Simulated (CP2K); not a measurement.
# H2 (hydrogen): SVWN5/aug-cc-pVTZ

Aim: the vertical electron affinity of H2 (hydrogen) at SVWN5/aug-cc-pVTZ, from 2 runs. 

Program for the calculation: CP2K 2026.2.

1 further run of the same task is left out (set aside as unsound or not needed).

**Experimental background.**

H₂ is two protons held by a single σ bond made of one electron pair, and its light nuclei make zero-point motion and isotopic mass matter in almost every measured energy. Coulomb explosion imaging of a supersonic jet gives an equilibrium distance of 1.34 a.u., from a Morse fit to the measured potential [9]. This is unusually short against the accepted value of about 1.4 a.u. and is a poor test of a calculated bond length.

The strength of the bond has been measured very precisely in D₂. Laser spectroscopy of a supersonic beam gives an adiabatic ionization energy of 124745.39374 ± 0.00003 cm⁻¹ between rovibrational ground levels, and a thermochemical cycle then gives D₀ = 36748.36228 ± 0.00003 cm⁻¹ for the centroid of the N = 0 level [5]. The static well depth of D₂ is greater than D₀ by the zero-point energy, roughly 0.19 eV. The static adiabatic ionization energy lies above the measured one by roughly 0.09 eV, because the ion is more weakly bound and has less zero-point energy.

Rotation of H₂ appears in the Raman spectrum of para-enriched gas at about 3 bar and room temperature, with lines at 355 (J = 0→2), 586 (1→3), 812 (2→4) and 1032 cm⁻¹ (3→5) [6]. High in the ground-state well, the v = 11 levels of H₂ with J = 1, 3, 4 and 5 lie at 32937.7554 ± 0.0016, 33186.4791 ± 0.0016, 33380.1025 ± 0.0033 and 33615.5371 ± 0.0018 cm⁻¹ above v = 0, J = 0; they were extracted from two-photon EF–X transitions using known EF level energies [7]. They test the anharmonic part of the potential, not a harmonic frequency.

Electronic excitation weakens the bond. In VUV absorption of D₂, the B state has its v = 0 and v = 1 levels (J = 0) at 90633.47 and 91575.79 cm⁻¹ above the ground level, each ± 0.03 cm⁻¹ [4], a much smaller vibrational spacing than in the ground state. The C ¹Πᵤ⁻ level with v = 0, J = 1 lies at 99424.672 ± 0.006 cm⁻¹, an earlier laser value quoted in [4]. The Q(1) line of the D–X (0,0) band of D₂ is at 113162.66 ± 0.06 cm⁻¹ [8].

Electron energy loss shows broader envelopes. Fits averaged over beam energies of 14–25 keV put the main excitation peak at 12.67 ± 0.02 eV in H₂ and 12.80 ± 0.04 eV in D₂, for gas at about 30 K [2]. A fit with three excitation peaks at 18.6 keV, on gas with 96 % D₂, gives 11.793 ± 0.020, 12.730 ± 0.005 and 14.875 ± 0.011 eV [3]. The two D₂ values near 12.8 eV are not the same quantity: the first is the only excitation peak in its fit, the second is one of three.

The closed shell interacts only weakly with rare gases. At room temperature, the second virial coefficient of the deuteron shielding of dilute D₂, after subtraction of an estimated bulk susceptibility term, is −0.55 ± 0.20 in He, 0.27 ± 0.09 in Ne and −3.78 ± 0.62 ppm mL/mol in Ar [1]. The Ne value is a small difference of two large terms and is opposite in sign to the calculated −0.38 ppm mL/mol, so its sign is not secure.

Sources

[1] "Weak intermolecular interactions in gas-phase NMR" (2011, arXiv:1107.5261)
[2] "Electron scattering on hydrogen and deuterium molecules at 14-25 keV by the "Troitsk nu-mass" experiment" (2016, arXiv:1603.04243)
[3] "Precision measurement of the electron energy-loss function in tritium and deuterium gas for the KATRIN experiment" (2021, arXiv:2105.06930)
[4] "VUV Fourier-transform absorption study of the Lyman and Werner bands in D2" (2012, arXiv:1204.3024)
[5] "Improved Ionization and Dissociation Energies of the Deuterium Molecule" (2022, arXiv:2202.00532)
[6] "Reconversion of Parahydrogen Gas in Surfactant-Coated Glass NMR Tubes" (2023, doi:10.3390/molecules28052329)
[7] "Precision measurements and test of molecular theory in highly excited vibrational states of H2 (v = 11)" (2016, doi:10.1007/s00340-016-6570-1)
[8] "VUV Spectroscopic Study of the D^1\Pi State of Molecular Deuterium" (2013, arXiv:1301.0415)
[9] "Determination of the He-He, Ne-Ne, Ar-Ar, and H$_{2}$ interaction potential by wave function imaging" (2018, arXiv:1802.02787)

This is context; the session makes no direct comparison.

### Step 1. The molecule

H2 has 2 atoms, charge 0, and is taken as a singlet. SMILES: `[H][H]`. The shape is that of a PBE0-D4/def2-TZVP optimisation.

Bond lengths: H1–H2 0.746 Å.

### Step 2. A single-point energy at SVWN5/aug-cc-pVTZ

Contents of job.inp:

```
&global
   project job
   run_type ENERGY
   print_level MEDIUM
&end

&force_eval
   method QS
   &dft
      basis_set_file_name ./aug_cc_pvtz.basis
      potential_file_name POTENTIAL
      charge 0
      multiplicity 1
      &qs
         method GAPW
         eps_default 1.0E-10
      &end
      # real-space grids
      &mgrid
         cutoff 280
         rel_cutoff 50
         ngrids 4
      &end
      &poisson
         periodic NONE
         poisson_solver WAVELET
      &end
      &scf
         scf_guess ATOMIC
         eps_scf 1.0E-07
         max_scf 100
         added_mos 3
         &diagonalization
            algorithm STANDARD
         &end
         &mixing
            method DIRECT_P_MIXING
            alpha 0.4
         &end
      &end
      &xc
         &xc_functional
            &lda_x
            &end
            &lda_c_vwn
            &end
         &end
      &end
      # extra output
      &print
         &moments
            periodic F
            reference COM
            max_moment 1
         &end
         &mo ON
            energies T
            occupation_numbers T
            ndigits 6
            &each
               qs_scf 0
            &end
            add_last NUMERIC
         &end
         &lowdin ON
         &end
         &hirshfeld OFF
         &end
      &end
   &end
   &subsys
      &cell
         abc [angstrom] 12.2 12.2 12.2
         periodic NONE
      &end
      &coord
         SCALED T
         H    0.52617213   0.49186885   0.51356557
         H    0.47382787   0.50813115   0.48643443
      &end
      &kind H
         basis_set aug-cc-pVTZ
         potential ALL
         lebedev_grid 194
         radial_grid 100
      &end
   &end
&end
```

Launch:

```console
$ OMP_NUM_THREADS=1 cp2k.psmp -i job.inp > job.out 2>&1
```

Log:

```text
CP2K| version string:                                       CP2K version 2026.2
[...]
 GLOBAL| Method name                                                        CP2K
[...]
 GLOBAL| Run type                                                         ENERGY
[...]
 DFT| Spin restricted Kohn-Sham (RKS) calculation                            RKS
 DFT| Multiplicity                                                             1
[...]
 DFT| Charge                                                                   0
[...]
 FUNCTIONAL| LDA_X:
[...]
 FUNCTIONAL| LDA_C_VWN:
[...]
 QS| Method:                                                                GAPW
[...]
 QS| Density cutoff [a.u.]:                                                140.0
[...]
 QS| Relative density cutoff [a.u.]:                                        25.0
[...]
                             - Atoms:                                          2
[...]
                             - Spherical basis functions:                     46
[...]
 Number of electrons:                                                          2
[...]
     1 P_Mix/Diag. 0.40E+00    1.6     1.53330294        -0.9427512302 -9.43E-01
[...]
    12 DIIS/Diag.  0.25E-09    1.0     0.00000001        -1.1370407091 -3.32E-12
  *** SCF run converged in    12 steps ***
[...]
  Overlap energy of the core charge distribution:               0.00000043911944
  Self energy of the core charge distribution:                 -2.82094791773878
  Core Hamiltonian energy:                                      0.94971133700256
  Hartree energy:                                               1.10929758360346
  Exchange-correlation energy:                                 -0.64845817027694
[...]
                     Mulliken Population Analysis
 #  Atom  Element  Kind  Atomic population                           Net charge
       1     H        1          1.000000                              0.000000
       2     H        1          1.000000                             -0.000000
 # Total charge                              2.000000                  0.000000
[...]
  Dipole moment [Debye]
    X= -0.3383237E-09 Y= -0.2257362E-09 Z= -0.2840204E-09  Total=      0.0000000
 ENERGY| Total FORCE_EVAL ( QS ) energy [hartree]             -1.137040709071605
[...]
```

Wall time 15 s (1 thread of Arm Neoverse V1, shared host); peak memory 0.79 GiB.

### Step 3. The doublet anion

Contents of mol.inp:

```
&FORCE_EVAL
 METHOD QS
 &DFT
  BASIS_SET_FILE_NAME ./aug_cc_pvtz.basis
  POTENTIAL_FILE_NAME POTENTIAL
  CHARGE -1
  MULTIPLICITY 2
  SPIN_POLARIZED T
  # Quickstep
  &QS
   METHOD GAPW
   EPS_DEFAULT 1.0E-10
  &END QS
  # real-space grids
  &MGRID
   CUTOFF 280
   REL_CUTOFF 50
   NGRIDS 4
  &END MGRID
  &POISSON
   PERIODIC NONE
   POISSON_SOLVER WAVELET
  &END POISSON
  &SCF
   SCF_GUESS ATOMIC
   EPS_SCF 1.0E-07
   MAX_SCF 100
   ADDED_MOS 5
   &DIAGONALIZATION
    ALGORITHM STANDARD
   &END DIAGONALIZATION
   &MIXING
    METHOD DIRECT_P_MIXING
    ALPHA 0.4
   &END MIXING
  &END SCF
  &XC
   &XC_FUNCTIONAL
    &LDA_X
    &END LDA_X
    &LDA_C_VWN
    &END LDA_C_VWN
   &END XC_FUNCTIONAL
  &END XC
  &PRINT
   &MOMENTS
    PERIODIC F
    REFERENCE COM
    MAX_MOMENT 1
   &END MOMENTS
   &MO ON
    ENERGIES T
    OCCUPATION_NUMBERS T
    NDIGITS 6
    &EACH
     QS_SCF 0
    &END EACH
    ADD_LAST NUMERIC
   &END MO
   &LOWDIN ON
   &END LOWDIN
   &HIRSHFELD OFF
   &END HIRSHFELD
  &END PRINT
 &END DFT
 # structure
 &SUBSYS
  # box in angstrom
  &CELL
   ABC 12.2 12.2 12.2
   PERIODIC NONE
  &END CELL
  &COORD
   H      0.319300    -0.099200     0.165500
   H     -0.319300     0.099200    -0.165500
  &END COORD
  &TOPOLOGY
   &CENTER_COORDINATES
   &END CENTER_COORDINATES
  &END TOPOLOGY
  &KIND H
   BASIS_SET aug-cc-pVTZ
   POTENTIAL ALL
   LEBEDEV_GRID 194
   RADIAL_GRID 100
  &END KIND
 &END SUBSYS
&END FORCE_EVAL

&GLOBAL
 PROJECT_NAME mol
 RUN_TYPE ENERGY
 PRINT_LEVEL MEDIUM
&END GLOBAL
```

Launch:

```console
$ OMP_NUM_THREADS=1 cp2k.psmp -i mol.inp > mol.out 2>&1
```

Log:

```text
CP2K| version string:                                       CP2K version 2026.2
[...]
 GLOBAL| Method name                                                        CP2K
[...]
 GLOBAL| Run type                                                         ENERGY
[...]
 DFT| Spin unrestricted (spin-polarized) Kohn-Sham calculation               UKS
 DFT| Multiplicity                                                             2
[...]
 DFT| Charge                                                                  -1
[...]
 FUNCTIONAL| LDA_X:
[...]
 FUNCTIONAL| LDA_C_VWN:
[...]
 QS| Method:                                                                GAPW
[...]
 QS| Density cutoff [a.u.]:                                                140.0
[...]
 QS| Relative density cutoff [a.u.]:                                        25.0
[...]
                             - Atoms:                                          2
[...]
                             - Spherical basis functions:                     46
[...]
 Number of electrons:                                                          2
[...]
     1 P_Mix/Diag. 0.40E+00    2.0    50.74308576        -1.1130364661 -1.11E+00
[...]
    30 DIIS/Diag.  0.45E-10    1.8     0.00000006        -1.0978353111  2.78E-14
  *** SCF run converged in    30 steps ***
[...]
  Overlap energy of the core charge distribution:               0.00000043911867
  Self energy of the core charge distribution:                 -2.82094791773878
  Core Hamiltonian energy:                                      1.00158323135240
  Hartree energy:                                               1.18016698999340
  Exchange-correlation energy:                                 -0.73220795463534
[...]
  Ideal and single determinant S**2 :                    0.750000       0.750072
[...]
                     Mulliken Population Analysis
 #  Atom  Element  Kind  Atomic population (alpha,beta) Net charge  Spin moment
       1     H        1         1.003123     0.499967    -0.503090     0.503155
       2     H        1         0.996877     0.500033    -0.496910     0.496845
 # Total charge and spin        2.000000     1.000000    -1.000000     1.000000
[...]
  Dipole moment [Debye]
    X= -0.9787622E-02 Y=  0.2879835E-02 Z= -0.4989217E-02  Total=      0.0113571
 ENERGY| Total FORCE_EVAL ( QS ) energy [hartree]             -1.097835311062194
[...]
```

Run time: 56 s. Hardware: 1 thread of Arm Neoverse V1, shared host; peak memory 0.86 GiB.

### Step 4. What came out

Level: SVWN5/aug-cc-pVTZ.

| quantity | value |
| --- | --- |
| singlet H2: total energy | -1.13704 Eh |
| singlet H2: dipole moment | 0.00 D |
| singlet H2: HOMO energy | -10.24 eV |
| singlet H2: LUMO energy | 0.30 eV |
| singlet H2: HOMO–LUMO gap | 10.54 eV |
| doublet anion: total energy | -1.09784 Eh |
| doublet anion: HOMO energy (highest over α and β) | 2.37 eV |
| doublet anion: LUMO energy (lowest over α and β) | 2.77 eV |
| doublet anion: ⟨S²⟩ | 0.750 |
| vertical electron affinity (to the doublet anion) | -1.067 eV |

What this shows: The anion lies 1.07 eV (103 kJ/mol) above the neutral: the electron isn't bound at this level, and such a value depends on the basis. The HOMO (doublet anion) lies at positive energy, 2.37 eV, as semi-local functionals often give for anions; only total energies tell whether the electron is bound.
